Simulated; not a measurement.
# InP: a line through an energy map, part 2 of 2

One line of a two-coordinate grid on InP (P6_3mc, No. 186; 4 atoms in the cell): lattice constant c is varied, at lattice constant a (and b) = 3.997 Å.

DFT PBE, scalar-relativistic, plane waves, PAW. The steps go on from the part before.

**5. The run at (3.997 Å, 6.902 Å)**

input.yaml reads:

```yaml
crystal:
  lattice:
    - [3.9973, 0.0, 0.0]
    - [-1.99865, 3.4617633466, 0.0]
    - [0.0, 0.0, 6.9024212225]
  atoms:
    - { symbol: In, position: [0.6666666667, 0.3333333333, 0.5000998319] }
    - { symbol: In, position: [0.3333333333, 0.6666666667, 9.98319e-05] }
    - { symbol: P, position: [0.6666666667, 0.3333333333, 0.8749011681] }
    - { symbol: P, position: [0.3333333333, 0.6666666667, 0.3749011681] }
basis:
  ecutwfc: 420
kpoints:
  mp_grid: { grid: [9, 9, 6] }
hamiltonian:
  xc: pbe
  pseudopotentials: { kind: paw, paw: { folder: soft_1 } }
scf:
  occupations: { method: gaussian, width: 0.05 }
output:
  forces: true
  stress: true
  eigenvalues: true
```

Run with:

```console
> dft run input.yaml --threads 1 --pin off --max-ram 2048MiB --backend cpu --events-out ev --progress --plain --runs-dir out
```

Output:

```text
Warning: RAYON_NUM_THREADS=1 ignored (pool sized by the plan → 1); use --threads N
Engine: dft, aarch64-unknown-linux-gnu
Pseudopotentials: kind: paw
Pseudopotential: In, paw, valence charge 13, recommended cutoff 420 eV (normal), <dir>
Pseudopotential: P, paw, valence charge 5, recommended cutoff 420 eV (normal), <dir>
Functional definition: PBE
  parameter kappa = 0.804
  parameter beta = 0.06672455060314922
  exchange = pbe_x(kappa = kappa, mu = beta*pi^2/3)
  correlation = pbe_c(beta = beta)
Crystal: 4 atoms, lattice volume = 95.514 Å³
Basis set: ecut = 420 eV, 1919 PW (Γ), exchange–correlation on 54×54×96 points (8 copies of the dense FFT grid, shifted against one another)
Bands: 22, of which v1, the nominal top of the filled ones, is band 18 counted from 1 (17 counted from 0)
Symmetry: 12 space group operations
Space group: P63mc (ITA 186), of the structure as read, at distance tolerance 4.6e-5 Å
k-points: 48 of 486 (time reversal used)
Non-local potential: In, projectors of the file, l = 0: 2, l = 1: 2, l = 2: 2, l = 3: 1
Non-local potential: P, projectors of the file, l = 0: 2, l = 1: 2, l = 2: 1
PAW form: soft (Blöchl's): semilocal exchange-correlation on the pseudo side does not see the compensation charge
PAW one-centre angular grid: In, 590 points (default); XC on 64 Gauss nodes
PAW one-centre angular grid: P, 110 points (default); XC on 64 Gauss nodes
Initial density: superposition of atomic densities (chi_scale 0.1, normalization cell, long waves kept (reshape's long-wave potential 0.00 eV rms))
Initial wavefunctions: pseudopotential atomic-orbital guess
Functional: x = pbe(κ = 0.804, μ = 0.2195149727645171), c = pbe(β = 0.06672455060314922)
SCF iter   1: F=—  HF=-12708.330173 eV  |F-HF|=—  |Δ(HF+E_count)|=         —  Δρ=3.72e-2  dr2=1.92e0  ethr=3.10e-3  ⟨swp⟩=7.7  Hψ=6042  notcnv=0
preconditioner: auto → Resta (q_TF=auto, 2.319 Å⁻¹)  ε∞=4.0  [insulator: Δε(μ)=1.213 eV  Ē_g=13.252 eV  σ=0.050 eV  W_gap=1.00  n_scr=22 (ndim 8)  ℏωp=22.8 eV  f_vac=0.000  D(μ)=0.00/eV (n_scr^D=0)  ε∞_Penn≈4.0]
SCF iter   2: F=—  HF=-12707.870787 eV  |F-HF|=—  |Δ(HF+E_count)|=   4.59e-1  Δρ=1.98e-2  dr2=3.97e-1  ethr=3.10e-3  ⟨swp⟩=2.4  Hψ=1863  notcnv=0
SCF iter   3: F=—  HF=-12707.811241 eV  |F-HF|=—  |Δ(HF+E_count)|=   5.95e-2  Δρ=4.53e-3  dr2=2.32e-2  ethr=1.10e-3  ⟨swp⟩=2.6  Hψ=1558  notcnv=0
SCF iter   4: F=—  HF=-12707.815765 eV  |F-HF|=—  |Δ(HF+E_count)|=   4.52e-3  Δρ=1.09e-3  dr2=1.95e-3  ethr=6.44e-5  ⟨swp⟩=2.5  Hψ=1848  notcnv=0
SCF iter   5: F=—  HF=-12707.817242 eV  |F-HF|=—  |Δ(HF+E_count)|=   1.48e-3  Δρ=4.43e-4  dr2=2.06e-4  ethr=5.42e-6  ⟨swp⟩=2.1  Hψ=1813  notcnv=0
SCF iter   6: F=—  HF=-12707.817601 eV  |F-HF|=—  |Δ(HF+E_count)|=   3.59e-4  Δρ=5.61e-5  dr2=3.27e-6  ethr=5.71e-7  ⟨swp⟩=2.0  Hψ=1440  notcnv=0
SCF iter   7: F=—  HF=-12707.817606 eV  |F-HF|=—  |Δ(HF+E_count)|=   5.47e-6  Δρ=1.18e-5  dr2=1.68e-7  ethr=9.09e-9  ⟨swp⟩=3.4  Hψ=1941  notcnv=0
SCF iter   8: F=-12707.817607 eV  HF=-12707.817607 eV  |F-HF|=1.36e-8  |Δ(HF+E_count)|=   4.99e-7  Δρ=2.80e-6  dr2=9.33e-9  ethr=2.78e-10  ⟨swp⟩=7.7  Hψ=5469  notcnv=0
SCF 1 converged in 8 iterations: F = -12707.817607 eV  dr2 = 9.33e-9
SCF converged after 8 iterations
Free energy (F): -12707.817607 eV
Harris-Foulkes:  -12707.817607 eV  (|F-HF|=1.36e-8)
Internal energy: -12707.817607 eV  (E = F + TS)
E sigma→0 (E₀):  -12707.817607 eV
Fermi energy:    8.263108 eV
--- Per-component energies (eV) ---
  E_band       = -83.199215
  E_kinetic    = 579.809754
  E_local      = -2605.084019  (includes V_loc(G=0)·N_el)
  E_nonlocal   = 719.755439
  E_hartree    = 1048.889656
  E_xc         = -432.718647
  E_vxc        = -302.337460  (∫ρ·V_xc dr)
  E_paw        = -9537.295050  (= ΣΔE_a)
  E_vpaw       = -573.123235  (= ΣTr[D̂ρ^β])
  E_aug_tail   = 0.000299  (compensation charges beyond the density's cutoff)
  E_ewald      = -2481.175039
  E_smearing   = -0.000000  (= −TS)
  E_closure    = 0.000000  (closes the sum)
  Σ components = -12707.817607   (vs F -12707.817607, Δ=0.00e0)
--- Forces (eV/Å), atoms counted from 1 ---
  atom   1  In    -0.00000000     0.00000000     0.59066971
  atom   2  In    -0.00000000    -0.00000000     0.59066971
  atom   3  P      0.00000000     0.00000000    -0.59068770
  atom   4  P      0.00000000    -0.00000000    -0.59068770
  max |Σ_I F_I| component: 3.60e-5 eV/Å
--- Stress (GPa, compression-positive) ---
       10.859134      -0.000000       0.000000
       -0.000000      10.859134       0.000000
        0.000000      -0.000000       2.400653
  P = ⅓ Tr σ = 8.0396 GPa (80.396 kbar)
--- Band table (eV; the first three rows and the last of 48) ---
  k-point 0: bands = ["-6.7057", "-6.5985", "-6.5985", "-6.5781", "-6.5771", "-6.5771", "-6.4262", "-6.4262", "-6.3931", "-6.3931", "-4.1840", "-2.5253", "1.7401", "6.8748", "6.8748", "7.5189", "7.8210", "7.8210", "8.7033", "9.5284", "11.6512", "11.9488"]
  k-point 1: bands = ["-6.6977", "-6.5974", "-6.5974", "-6.5875", "-6.5788", "-6.5788", "-6.4238", "-6.4238", "-6.3951", "-6.3951", "-4.1057", "-2.6997", "2.0587", "6.6063", "6.9283", "6.9283", "7.7444", "7.7444", "9.4835", "9.5879", "11.5916", "12.0165"]
  k-point 2: bands = ["-6.6757", "-6.6123", "-6.5939", "-6.5939", "-6.5832", "-6.5832", "-6.4172", "-6.4172", "-6.4007", "-6.4007", "-3.8782", "-3.0961", "2.8824", "5.2851", "7.0802", "7.0802", "7.5477", "7.5477", "9.7591", "10.1005", "11.8906", "12.2114"]
  k-point 47: bands = ["-6.7809", "-6.7809", "-6.5291", "-6.5291", "-6.4905", "-6.4905", "-6.4187", "-6.4187", "-6.4103", "-6.4103", "-1.6032", "-1.6032", "1.8353", "1.8353", "4.1874", "4.1874", "6.0627", "6.0627", "10.1520", "10.1520", "12.1929", "12.1929"]
```

Run time: 17 s. Hardware: 1 thread of Arm Neoverse N1, shared host; peak memory 0.34 GiB.

That is 78 meV/atom from the zero.

**6. The run at (3.997 Å, 7.075 Å)**

input.yaml: that of step 5 with these lines changed.

```diff
@@ -4,3 +4,3 @@
     - [-1.99865, 3.4617633466, 0.0]
-    - [0.0, 0.0, 6.9024212225]
+    - [0.0, 0.0, 7.075]
   atoms:
```

Run with:

```console
> dft run input.yaml --threads 1 --pin off --max-ram 2048MiB --backend cpu --events-out ev --progress --plain --runs-dir out
```

Output:

```text
Warning: RAYON_NUM_THREADS=1 ignored (pool sized by the plan → 1); use --threads N
[... 9 set-up lines as earlier in the session ...]
Crystal: 4 atoms, lattice volume = 97.902 Å³
Basis set: ecut = 420 eV, 1943 PW (Γ), exchange–correlation on 54×54×96 points (8 copies of the dense FFT grid, shifted against one another)
Bands: 22, of which v1, the nominal top of the filled ones, is band 18 counted from 1 (17 counted from 0)
[... 2 set-up lines as earlier in the session ...]
k-points: 48 of 486 (time reversal used)
[... 8 set-up lines as earlier in the session ...]
SCF iter   1: F=—  HF=-12708.329989 eV  |F-HF|=—  |Δ(HF+E_count)|=         —  Δρ=3.64e-2  dr2=1.91e0  ethr=3.10e-3  ⟨swp⟩=7.5  Hψ=6003  notcnv=0
preconditioner: auto → Resta (q_TF=auto, 2.309 Å⁻¹)  ε∞=3.9  [insulator: Δε(μ)=1.007 eV  Ē_g=13.152 eV  σ=0.050 eV  W_gap=1.00  n_scr=22 (ndim 8)  ℏωp=22.5 eV  f_vac=0.000  D(μ)=0.00/eV (n_scr^D=0)  ε∞_Penn≈3.9]
SCF iter   2: F=—  HF=-12707.875615 eV  |F-HF|=—  |Δ(HF+E_count)|=   4.54e-1  Δρ=1.93e-2  dr2=3.88e-1  ethr=3.10e-3  ⟨swp⟩=2.4  Hψ=1866  notcnv=0
SCF iter   3: F=—  HF=-12707.818807 eV  |F-HF|=—  |Δ(HF+E_count)|=   5.68e-2  Δρ=4.51e-3  dr2=2.35e-2  ethr=1.08e-3  ⟨swp⟩=2.5  Hψ=1541  notcnv=0
SCF iter   4: F=—  HF=-12707.823381 eV  |F-HF|=—  |Δ(HF+E_count)|=   4.57e-3  Δρ=1.07e-3  dr2=1.93e-3  ethr=6.52e-5  ⟨swp⟩=2.5  Hψ=1894  notcnv=0
SCF iter   5: F=—  HF=-12707.824825 eV  |F-HF|=—  |Δ(HF+E_count)|=   1.44e-3  Δρ=4.40e-4  dr2=2.11e-4  ethr=5.35e-6  ⟨swp⟩=2.1  Hψ=1833  notcnv=0
SCF iter   6: F=—  HF=-12707.825192 eV  |F-HF|=—  |Δ(HF+E_count)|=   3.67e-4  Δρ=5.74e-5  dr2=3.66e-6  ethr=5.87e-7  ⟨swp⟩=2.0  Hψ=1458  notcnv=0
SCF iter   7: F=—  HF=-12707.825206 eV  |F-HF|=—  |Δ(HF+E_count)|=   1.37e-5  Δρ=1.23e-5  dr2=1.88e-7  ethr=1.02e-8  ⟨swp⟩=3.1  Hψ=1720  notcnv=0
SCF iter   8: F=-12707.825207 eV  HF=-12707.825207 eV  |F-HF|=1.70e-8  |Δ(HF+E_count)|=   6.24e-7  Δρ=2.97e-6  dr2=1.07e-8  ethr=2.78e-10  ⟨swp⟩=8.0  Hψ=5430  notcnv=0
SCF 1 converged in 8 iterations: F = -12707.825207 eV  dr2 = 1.07e-8
SCF converged after 8 iterations
Free energy (F): -12707.825207 eV
Harris-Foulkes:  -12707.825207 eV  (|F-HF|=1.70e-8)
Internal energy: -12707.825207 eV  (E = F + TS)
E sigma→0 (E₀):  -12707.825207 eV
Fermi energy:    7.841674 eV
--- Per-component energies (eV) ---
  E_band       = -92.802977
  E_kinetic    = 578.124450
  E_local      = -2637.999832  (includes V_loc(G=0)·N_el)
  E_nonlocal   = 719.637737
  E_hartree    = 1060.862163
  E_xc         = -432.020324
  E_vxc        = -301.400118  (∫ρ·V_xc dr)
  E_paw        = -9537.144378  (= ΣΔE_a)
  E_vpaw       = -572.890407  (= ΣTr[D̂ρ^β])
  E_aug_tail   = 0.000299  (compensation charges beyond the density's cutoff)
  E_ewald      = -2459.285321
  E_smearing   = -0.000000  (= −TS)
  E_closure    = -0.000000  (closes the sum)
  Σ components = -12707.825207   (vs F -12707.825207, Δ=0.00e0)
--- Forces (eV/Å), atoms counted from 1 ---
  atom   1  In    -0.00000000     0.00000000     0.70789974
  atom   2  In    -0.00000000    -0.00000000     0.70789974
  atom   3  P      0.00000000     0.00000000    -0.70792046
  atom   4  P      0.00000000    -0.00000000    -0.70792046
  max |Σ_I F_I| component: 4.14e-5 eV/Å
--- Stress (GPa, compression-positive) ---
        9.923556      -0.000000       0.000000
       -0.000000       9.923556       0.000000
        0.000000       0.000000      -1.222250
  P = ⅓ Tr σ = 6.2083 GPa (62.083 kbar)
--- Band table (eV; the first three rows and the last of 48) ---
  k-point 0: bands = ["-6.9599", "-6.8816", "-6.8816", "-6.8636", "-6.8636", "-6.8557", "-6.7144", "-6.7144", "-6.6879", "-6.6879", "-4.3389", "-2.8734", "1.5781", "6.6836", "6.6836", "7.1063", "7.5202", "7.5202", "8.1605", "9.3343", "11.2191", "11.7392"]
  k-point 1: bands = ["-6.9534", "-6.8805", "-6.8805", "-6.8650", "-6.8650", "-6.8632", "-6.7125", "-6.7125", "-6.6895", "-6.6895", "-4.2680", "-3.0208", "1.8644", "6.1788", "6.7315", "6.7315", "7.4535", "7.4535", "8.9902", "9.3866", "11.1728", "11.8037"]
  k-point 2: bands = ["-6.9353", "-6.8834", "-6.8776", "-6.8776", "-6.8686", "-6.8686", "-6.7073", "-6.7073", "-6.6941", "-6.6941", "-4.0620", "-3.3641", "2.6200", "4.8936", "6.8670", "6.8670", "7.2811", "7.2811", "9.5341", "9.7210", "11.4236", "11.9880"]
  k-point 47: bands = ["-7.0533", "-7.0533", "-6.8171", "-6.8171", "-6.7673", "-6.7673", "-6.7085", "-6.7085", "-6.7009", "-6.7009", "-1.8341", "-1.8341", "1.6261", "1.6261", "3.9599", "3.9599", "5.7500", "5.7500", "9.6920", "9.6920", "11.7852", "11.7852"]
```

Wall time 18 s (1 thread of Arm Neoverse N1, shared host); peak memory 0.34 GiB.

On the map this point reads 76 meV/atom.

**7. Grid point (3.997 Å, 7.247 Å)**

input.yaml: that of step 6 with these lines changed.

```diff
@@ -4,3 +4,3 @@
     - [-1.99865, 3.4617633466, 0.0]
-    - [0.0, 0.0, 7.075]
+    - [0.0, 0.0, 7.2475]
   atoms:
@@ -23 +23,5 @@
   eigenvalues: true
+  write_density: true
+  write_potential: true
+  elf: true
+  volumetric_format: npy
```

Run with:

```console
> dft run input.yaml --threads 1 --pin off --max-ram 2048MiB --backend cpu --events-out ev --progress --plain --runs-dir out
```

Output:

```text
Warning: RAYON_NUM_THREADS=1 ignored (pool sized by the plan → 1); use --threads N
[... 9 set-up lines as earlier in the session ...]
Crystal: 4 atoms, lattice volume = 100.289 Å³
Basis set: ecut = 420 eV, 1957 PW (Γ), exchange–correlation on 54×54×100 points (8 copies of the dense FFT grid, shifted against one another)
Bands: 22, of which v1, the nominal top of the filled ones, is band 18 counted from 1 (17 counted from 0)
[... 2 set-up lines as earlier in the session ...]
k-points: 48 of 486 (time reversal used)
[... 8 set-up lines as earlier in the session ...]
SCF iter   1: F=—  HF=-12708.287016 eV  |F-HF|=—  |Δ(HF+E_count)|=         —  Δρ=3.56e-2  dr2=1.91e0  ethr=3.10e-3  ⟨swp⟩=7.5  Hψ=5971  notcnv=0
preconditioner: auto → Resta (q_TF=auto, 2.300 Å⁻¹)  ε∞=3.9  [insulator: Δε(μ)=0.816 eV  Ē_g=13.055 eV  σ=0.050 eV  W_gap=1.00  n_scr=22 (ndim 8)  ℏωp=22.2 eV  f_vac=0.000  D(μ)=0.00/eV (n_scr^D=0)  ε∞_Penn≈3.9]
SCF iter   2: F=—  HF=-12707.833685 eV  |F-HF|=—  |Δ(HF+E_count)|=   4.53e-1  Δρ=1.88e-2  dr2=3.81e-1  ethr=3.10e-3  ⟨swp⟩=2.4  Hψ=1865  notcnv=0
SCF iter   3: F=—  HF=-12707.778819 eV  |F-HF|=—  |Δ(HF+E_count)|=   5.49e-2  Δρ=4.47e-3  dr2=2.35e-2  ethr=1.06e-3  ⟨swp⟩=2.3  Hψ=1515  notcnv=0
SCF iter   4: F=—  HF=-12707.783640 eV  |F-HF|=—  |Δ(HF+E_count)|=   4.82e-3  Δρ=1.02e-3  dr2=1.82e-3  ethr=6.52e-5  ⟨swp⟩=2.5  Hψ=1866  notcnv=0
SCF iter   5: F=—  HF=-12707.785084 eV  |F-HF|=—  |Δ(HF+E_count)|=   1.44e-3  Δρ=4.27e-4  dr2=2.03e-4  ethr=5.06e-6  ⟨swp⟩=2.1  Hψ=1841  notcnv=0
SCF iter   6: F=—  HF=-12707.785427 eV  |F-HF|=—  |Δ(HF+E_count)|=   3.44e-4  Δρ=5.90e-5  dr2=4.21e-6  ethr=5.65e-7  ⟨swp⟩=2.8  Hψ=2021  notcnv=0
SCF iter   7: F=—  HF=-12707.785440 eV  |F-HF|=—  |Δ(HF+E_count)|=   1.24e-5  Δρ=1.28e-5  dr2=2.09e-7  ethr=1.17e-8  ⟨swp⟩=2.8  Hψ=1701  notcnv=0
SCF iter   8: F=-12707.785440 eV  HF=-12707.785440 eV  |F-HF|=2.17e-8  |Δ(HF+E_count)|=   7.86e-7  Δρ=2.91e-6  dr2=1.14e-8  ethr=2.78e-10  ⟨swp⟩=13.4  Hψ=8858  notcnv=0
SCF 1 converged in 8 iterations: F = -12707.785440 eV  dr2 = 1.14e-8
SCF converged after 8 iterations
Free energy (F): -12707.785440 eV
Harris-Foulkes:  -12707.785440 eV  (|F-HF|=2.17e-8)
Internal energy: -12707.785440 eV  (E = F + TS)
E sigma→0 (E₀):  -12707.785440 eV
Fermi energy:    7.447101 eV
--- Per-component energies (eV) ---
  E_band       = -102.017173
  E_kinetic    = 576.599804
  E_local      = -2671.351036  (includes V_loc(G=0)·N_el)
  E_nonlocal   = 719.551845
  E_hartree    = 1073.179056
  E_xc         = -431.388992
  E_vxc        = -300.547059  (∫ρ·V_xc dr)
  E_paw        = -9536.978034  (= ΣΔE_a)
  E_vpaw       = -572.630724  (= ΣTr[D̂ρ^β])
  E_aug_tail   = 0.000302  (compensation charges beyond the density's cutoff)
  E_ewald      = -2437.398384
  E_smearing   = -0.000000  (= −TS)
  E_closure    = -0.000000  (closes the sum)
  Σ components = -12707.785440   (vs F -12707.785440, Δ=0.00e0)
--- Forces (eV/Å), atoms counted from 1 ---
  atom   1  In     0.00000000     0.00000000     0.74839623
  atom   2  In     0.00000000    -0.00000000     0.74839623
  atom   3  P      0.00000000     0.00000000    -0.74841236
  atom   4  P      0.00000000    -0.00000000    -0.74841236
  max |Σ_I F_I| component: 3.23e-5 eV/Å
--- Stress (GPa, compression-positive) ---
        9.059236      -0.000000       0.000000
       -0.000000       9.059236       0.000000
        0.000000      -0.000000      -3.989636
  P = ⅓ Tr σ = 4.7096 GPa (47.096 kbar)
--- Band table (eV; the first three rows and the last of 48) ---
  k-point 0: bands = ["-7.2108", "-7.1539", "-7.1539", "-7.1387", "-7.1387", "-7.1265", "-6.9930", "-6.9930", "-6.9719", "-6.9719", "-4.4906", "-3.1977", "1.4245", "6.4980", "6.4980", "6.6913", "7.2370", "7.2370", "7.6532", "9.1441", "10.8374", "11.5395"]
  k-point 1: bands = ["-7.2055", "-7.1530", "-7.1530", "-7.1398", "-7.1398", "-7.1325", "-6.9915", "-6.9915", "-6.9733", "-6.9733", "-4.4264", "-3.3226", "1.6830", "5.7660", "6.5408", "6.5408", "7.1789", "7.1789", "8.5110", "9.1893", "10.8005", "11.6005"]
  k-point 2: bands = ["-7.1907", "-7.1504", "-7.1504", "-7.1487", "-7.1428", "-7.1428", "-6.9874", "-6.9874", "-6.9769", "-6.9769", "-4.2407", "-3.6197", "2.3773", "4.5241", "6.6616", "6.6616", "7.0279", "7.0279", "9.3134", "9.3374", "10.9998", "11.7740"]
  k-point 47: bands = ["-7.3176", "-7.3176", "-7.0948", "-7.0948", "-7.0366", "-7.0366", "-6.9875", "-6.9875", "-6.9817", "-6.9817", "-2.0563", "-2.0563", "1.4249", "1.4249", "3.7431", "3.7431", "5.4629", "5.4629", "9.2598", "9.2598", "11.4014", "11.4014"]
```

Wall time 24 s (1 thread of Arm Neoverse N1, shared host); peak memory 0.35 GiB.

Energy on the map's scale: 86 meV/atom.

**8. What came out**

The summary covers parts 1 to 2.

| lattice constant c (Å) | step | energy (meV/atom) | slope (meV/atom per Å) | pressure (GPa) | band gap on the k-mesh (eV) | largest force on an atom (eV/Å) |
| --- | --- | --- | --- | --- | --- | --- |
| 6.557 | 3 | 133 | −282 | 13.0 | 1.36 | 0.04 |
| 6.730 | 4 | 96 | −153 | 10.3 | 1.13 | 0.38 |
| 6.902 | 5 | 78 | −52 | 8.0 | 0.88 | 0.59 |
| 7.075 | 6 | 76 | 26 | 6.2 | 0.64 | 0.71 |
| 7.247 | 7 | 86 | 86 | 4.7 | 0.42 | 0.75 |

Energies count from the relaxed crystal. Slopes come from the forces (and the stress, where the cell changes), not from differences of energies.

What this shows: Along the line the energy is lowest at 7.075 Å, 76 meV/atom from the zero. Energies and slopes round the minimum, fitted together, put the minimum at 7.0120 Å, with a curvature of about 440 meV/atom per Å². The highest point computed, at 6.557 Å, lies 56 meV/atom above the lowest. This is one cut through a surface in two coordinates; the map's lowest point lies off it. With the other coordinates free, the energies away from the reference would be the same or lower. The gap on the mesh closes on part of the grid.

These are semilocal Kohn-Sham gaps, which aren't the measured quantity. Such gaps usually fall short of the measured ones.
